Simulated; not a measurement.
# H7N3OSi: a spread of methods and bases

Aim: run H7N3OSi under a spread of inputs, and see what each costs and gives.

Computed with an electronic-structure code, Gaussian basis. Level: the settings change from run to run.

## (1) The geometry

The structure was relaxed beforehand with PBE0-D4 in a triple-zeta def2 set.

SMILES `N[Si](N)(N)O`, 12 atoms, charge 0, spin multiplicity 1.

Atoms are counted from 1 here; the program's logs count them from 0.

Bond lengths: N1–Si2 1.706 Å, N1–H6 1.006 Å, N1–H7 1.006 Å, Si2–N3 1.706 Å, Si2–N4 1.720 Å, Si2–O5 1.651 Å, N3–H8 1.005 Å, N3–H9 1.005 Å, N4–H10 1.007 Å, N4–H11 1.007 Å, O5–H12 0.958 Å. Angles: Si2–N1–H6 119.9°, Si2–N1–H7 121.1°, H6–N1–H7 112.1°, N1–Si2–N3 105.4°, N1–Si2–N4 102.9°, N1–Si2–O5 120.7°, N3–Si2–N4 123.3°, N3–Si2–O5 101.0°, N4–Si2–O5 105.1°, Si2–N3–H8 121.7°, Si2–N3–H9 120.3°, H8–N3–H9 112.4°, Si2–N4–H10 119.1°, Si2–N4–H11 119.3°, H10–N4–H11 110.6°, Si2–O5–H12 114.8°.

## (2) B97/cc-pVTZ-DK

in.yaml

```yaml
crystal:
  periodic: [false, false, false]
  atoms:
    - {symbol: N, position_ang: [-0.804956, 1.399737, -0.228383]}
    - {symbol: Si, position_ang: [0.117968, 0.016612, 0.152765]}
    - {symbol: N, position_ang: [-0.895555, -0.951207, 1.125022]}
    - {symbol: N, position_ang: [0.710371, -0.483340, -1.382851]}
    - {symbol: O, position_ang: [1.455374, 0.134642, 1.113213]}
    - {symbol: H, position_ang: [-1.378012, 1.830607, 0.477305]}
    - {symbol: H, position_ang: [-0.487183, 2.063116, -0.914470]}
    - {symbol: H, position_ang: [-1.813965, -1.223763, 0.821803]}
    - {symbol: H, position_ang: [-0.498765, -1.602379, 1.780337]}
    - {symbol: H, position_ang: [0.076739, -0.514028, -2.165525]}
    - {symbol: H, position_ang: [1.371568, -1.241813, -1.432927]}
    - {symbol: H, position_ang: [2.223418, 0.516815, 0.687611]}
basis:
  gaussian: {orbitals: cc-pVTZ-DK}
hamiltonian: {xc: {name: B97}}
```

Run with:

```console
$ dft run in.yaml --threads 4 --pin off --events-out ev --progress --plain --max-ram 10444MiB
```

Log:

```text
Functional definition: B97
  name "B97"
  cite "Becke, J. Chem. Phys. 107, 8554 (1997) doi:10.1063/1.475007"
  parameter cx = 0.1943
  parameter cx0 = 0.8094
  parameter cx1 = 0.5073
  parameter cx2 = 0.7481
  parameter css0 = 0.1737
  parameter css1 = 2.3487
  parameter css2 = -2.4868
  parameter cos0 = 0.9454
  parameter cos1 = 0.7471
  parameter cos2 = -4.5961
  exchange = spin_sum(e_x_unif_s*poly(b97_u_x, cx0, cx1, cx2)) + cx*exact_x
  correlation = spin_sum(e_c_pw_same_spin*poly(b97_u_same, css0, css1, css2))
      + integral(e_c_pw_opposite_spin*poly(b97_u_opposite, cos0, cos1, cos2))
1406 factors; their error is unknown
mean field evaluation 1: about -14513.3879 eV, gradient 1.1e2 eV
mean field evaluation 2: about -14494.0442 eV, gradient 1.4e2 eV
mean field evaluation 4: about -14532.9246 eV, gradient 5.9e0 eV
mean field evaluation 8: about -14532.9837 eV, gradient 5.3e-2 eV
mean field evaluation 16: about -14532.9930 eV, gradient 1.5e-4 eV
mean field -14532.99297759 eV, -534.0776411101 hartree, gradient 1.7e-5 eV, S^2 0.000000; 0 other end points of the search recorded, 0 dependent functions left out
reference -14532.99300399 eV, -534.0776420802 hartree; 25, 25 occupied and 227, 227 virtual orbitals, 1406 factors
Total energy: -14532.99300399 eV, -534.0776420802 hartree
Relativity: scalar
```

Run time: 5.5 s. Hardware: 4 threads of Arm Neoverse V1, shared host; peak memory 0.55 GiB.

## (3) PBE/x2c-TZVPPall

Options: charge +1, multiplicity 2.

in.yaml, as its differences from that of step 2:

```diff
@@ -16,3 +16,5 @@
 basis:
-  gaussian: {orbitals: cc-pVTZ-DK}
-hamiltonian: {xc: {name: B97}}
+  gaussian: {orbitals: x2c-TZVPPall}
+total_charge: 1
+magnetization: {spin_polarized: true, initial_magnetization: 1}
+hamiltonian: {xc: {name: PBE}}
```

Launched as before.

Log:

```text
Functional definition: PBE
  name "PBE"
  cite "Perdew, Burke & Ernzerhof, Phys. Rev. Lett. 77, 3865 (1996) doi:10.1103/PhysRevLett.77.3865"
  parent pbe
  parameter kappa = 0.804
  parameter beta = 0.06672455060314922
  exchange = pbe_x(kappa = kappa, mu = beta*pi^2/3)
  correlation = pbe_c(beta = beta)
1331 factors; their error is unknown
mean field evaluation 1: about -14483.5690 eV, gradient 9.8e1 eV
mean field evaluation 2: about -14402.8489 eV, gradient 1.6e2 eV
mean field evaluation 4: about -14510.3300 eV, gradient 3.6e1 eV
mean field evaluation 8: about -14513.4227 eV, gradient 2.2e1 eV
mean field evaluation 16: about -14516.7209 eV, gradient 6.9e-3 eV
mean field evaluation 32: about -14516.5507 eV, gradient 7.3e-3 eV
mean field -14516.70030994 eV, -533.4788966173 hartree, gradient 2.5e-5 eV, S^2 0.753478; 3 other end points of the search recorded, 0 dependent functions left out
reference -14516.70034887 eV, -533.4788980479 hartree; 25, 24 occupied and 239, 240 virtual orbitals, 1331 factors
Total energy: -14516.70034887 eV, -533.4788980479 hartree
Relativity: scalar
```

Run time: 14 s. Hardware: 4 threads of Arm Neoverse V1, shared host; peak memory 0.82 GiB.

⟨S²⟩ 0.753.

## (4) wB97/def2-TZVPP

in.yaml, as its differences from that of step 3:

```diff
@@ -16,5 +16,4 @@
 basis:
-  gaussian: {orbitals: x2c-TZVPPall}
-total_charge: 1
-magnetization: {spin_polarized: true, initial_magnetization: 1}
-hamiltonian: {xc: {name: PBE}}
+  gaussian: {orbitals: def2-TZVPP}
+hamiltonian: {xc: {name: wB97}}
+output: {forces: true}
```

Launched as before.

Log, shortened:

```text
Functional definition: wB97
  name "wB97"
  cite "Chai & Head-Gordon, J. Chem. Phys. 128, 084106 (2008) doi:10.1063/1.2834918"
  cite "Becke, J. Chem. Phys. 107, 8554 (1997) doi:10.1063/1.475007"
[...]
  # The coefficients of nought are those of the uniform gas.
[...]
      + integral(e_c_pw_opposite_spin*poly(b97_u_opposite, 1, cos1, cos2, cos3, cos4))
1317 factors; their error is unknown
428 factors; integrals over basis functions are off by at most 2.0e-5 eV
[...]
mean field -14515.25574772 eV, -533.4258099348 hartree, gradient 2.4e-5 eV, S^2 0.000000; 0 other end points of the search recorded, 0 dependent functions left out
[...]
reference -14515.25573713 eV, -533.4258095459 hartree; 25, 25 occupied and 239, 239 virtual orbitals, 1317 factors
Total energy: -14515.25573713 eV, -533.4258095459 hartree
[...]
Atom 2 at    -0.895555    -0.951207     1.125022 Å, force    -0.054092    -0.118060     0.023122 eV/Å
Atom 3 at     0.710371    -0.483340    -1.382851 Å, force     0.013807    -0.104743    -0.077776 eV/Å
Atom 4 at     1.455374     0.134642     1.113213 Å, force     0.242722     0.093062     0.007922 eV/Å
Atom 5 at    -1.378012     1.830607     0.477305 Å, force    -0.002584     0.005989    -0.025296 eV/Å
Atom 6 at    -0.487183     2.063116    -0.914470 Å, force    -0.022876    -0.002189     0.008631 eV/Å
Atom 7 at    -1.813965    -1.223763     0.821803 Å, force    -0.001286    -0.000959     0.026114 eV/Å
Atom 8 at    -0.498765    -1.602379     1.780337 Å, force    -0.023813     0.007223    -0.000954 eV/Å
Atom 9 at     0.076739    -0.514028    -2.165525 Å, force     0.031886     0.007902     0.007651 eV/Å
Atom 10 at     1.371568    -1.241813    -1.432927 Å, force    -0.006324     0.023138    -0.022655 eV/Å
Atom 11 at     2.223418     0.516815     0.687611 Å, force    -0.028475    -0.040792     0.085762 eV/Å
Dipole moment:    -0.040636    -0.061490    -0.297147 e Å
```

It took 7 s on 4 threads of Arm Neoverse V1, shared host; peak memory 0.54 GiB.

Largest force 0.260 eV/Å, dipole 1.47 D.

## (5) B3LYP5/cc-pVDZ

in.yaml, as its differences from that of step 4:

```diff
@@ -16,4 +16,3 @@
 basis:
-  gaussian: {orbitals: def2-TZVPP}
-hamiltonian: {xc: {name: wB97}}
-output: {forces: true}
+  gaussian: {orbitals: cc-pVDZ}
+hamiltonian: {xc: {name: B3LYP5}}
```

The command is unchanged.

Log, shortened:

```text
Functional definition: B3LYP5
  name "B3LYP5"
  cite "Stephens, Devlin, Chabalowski & Frisch, J. Phys. Chem. 98, 11623 (1994) doi:10.1021/j100096a001"
  cite "Becke, Phys. Rev. A 38, 3098 (1988) doi:10.1103/PhysRevA.38.3098"
  cite "Lee, Yang & Parr, Phys. Rev. B 37, 785 (1988) doi:10.1103/PhysRevB.37.785"
  cite "Vosko, Wilk & Nusair, Can. J. Phys. 58, 1200 (1980) doi:10.1139/p80-159"
[...]
1407 factors; their error is unknown
[...]
mean field -14507.71191032 eV, -533.1485790238 hartree, gradient 1.6e-5 eV, S^2 0.000000; 0 other end points of the search recorded, 0 dependent functions left out
reference -14507.71217065 eV, -533.1485885907 hartree; 25, 25 occupied and 84, 84 virtual orbitals, 1407 factors
Total energy: -14507.71217065 eV, -533.1485885907 hartree
```

It took 1.1 s on 4 threads of Arm Neoverse V1, shared host.

## (6) B2PLYP/def2-mTZVP

This run has charge -1, multiplicity 2, density fitting with cc-pVTZ-jkfit.

in.yaml, as its differences from that of step 5:

```diff
@@ -16,3 +16,6 @@
 basis:
-  gaussian: {orbitals: cc-pVDZ}
-hamiltonian: {xc: {name: B3LYP5}}
+  gaussian: {orbitals: def2-mTZVP, fitting: {mean_field: cc-pVTZ-jkfit}}
+total_charge: -1
+magnetization: {spin_polarized: true, initial_magnetization: 1}
+hamiltonian: {xc: {name: B2PLYP}}
+output: {forces: true}
```

The command is unchanged.

Log, shortened:

```text
Functional definition: B2PLYP
  name "B2PLYP"
  cite "Grimme, J. Chem. Phys. 124, 034108 (2006) doi:10.1063/1.2148954"
  cite "Becke, Phys. Rev. A 38, 3098 (1988) doi:10.1103/PhysRevA.38.3098"
  cite "Lee, Yang & Parr, Phys. Rev. B 37, 785 (1988) doi:10.1103/PhysRevB.37.785"
[...]
647 factors; integrals over basis functions are off by at most 1.5e-1 eV
[...]
mean field -14495.79677674 eV, -532.7107059412 hartree, gradient 9.1e-6 eV, S^2 0.750699; 2 other end points of the search recorded, 0 dependent functions left out
9 core orbitals not correlated: weight in the atoms' cores, before any rotation towards them, 1.000 or more for the frozen orbitals, at most 0.000 for the correlated occupied ones
reference -14495.79699181 eV, -532.7107138449 hartree; 17, 16 occupied and 98, 99 virtual orbitals, 647 factors
second order -27.99391205 eV of doubles, -0.00000000 eV of singles
[...]
Atom 2 at    -0.895555    -0.951207     1.125022 Å, force    -0.278613     0.143616     0.503976 eV/Å
Atom 3 at     0.710371    -0.483340    -1.382851 Å, force     0.266552     0.358517    -0.191178 eV/Å
Atom 4 at     1.455374     0.134642     1.113213 Å, force    -0.176174    -0.358660     1.099867 eV/Å
Atom 5 at    -1.378012     1.830607     0.477305 Å, force    -0.260698     0.208538     0.363443 eV/Å
Atom 6 at    -0.487183     2.063116    -0.914470 Å, force     0.251269     0.318909    -0.344404 eV/Å
Atom 7 at    -1.813965    -1.223763     0.821803 Å, force    -0.472534    -0.176695    -0.252847 eV/Å
Atom 8 at    -0.498765    -1.602379     1.780337 Å, force     0.241255    -0.347842     0.240280 eV/Å
Atom 9 at     0.076739    -0.514028    -2.165525 Å, force    -0.470023    -0.046808    -0.447235 eV/Å
Atom 10 at     1.371568    -1.241813    -1.432927 Å, force     0.395930    -0.459088     0.058065 eV/Å
Atom 11 at     2.223418     0.516815     0.687611 Å, force     0.778563     0.403603    -0.543361 eV/Å
Dipole moment:    -0.116348    -0.008383     0.016558 e Å
```

It took 8.5 s on 4 threads of Arm Neoverse V1, shared host; peak memory 0.36 GiB.

Largest force 1.170 eV/Å, ⟨S²⟩ 0.751.

[end of part 1 of 2]
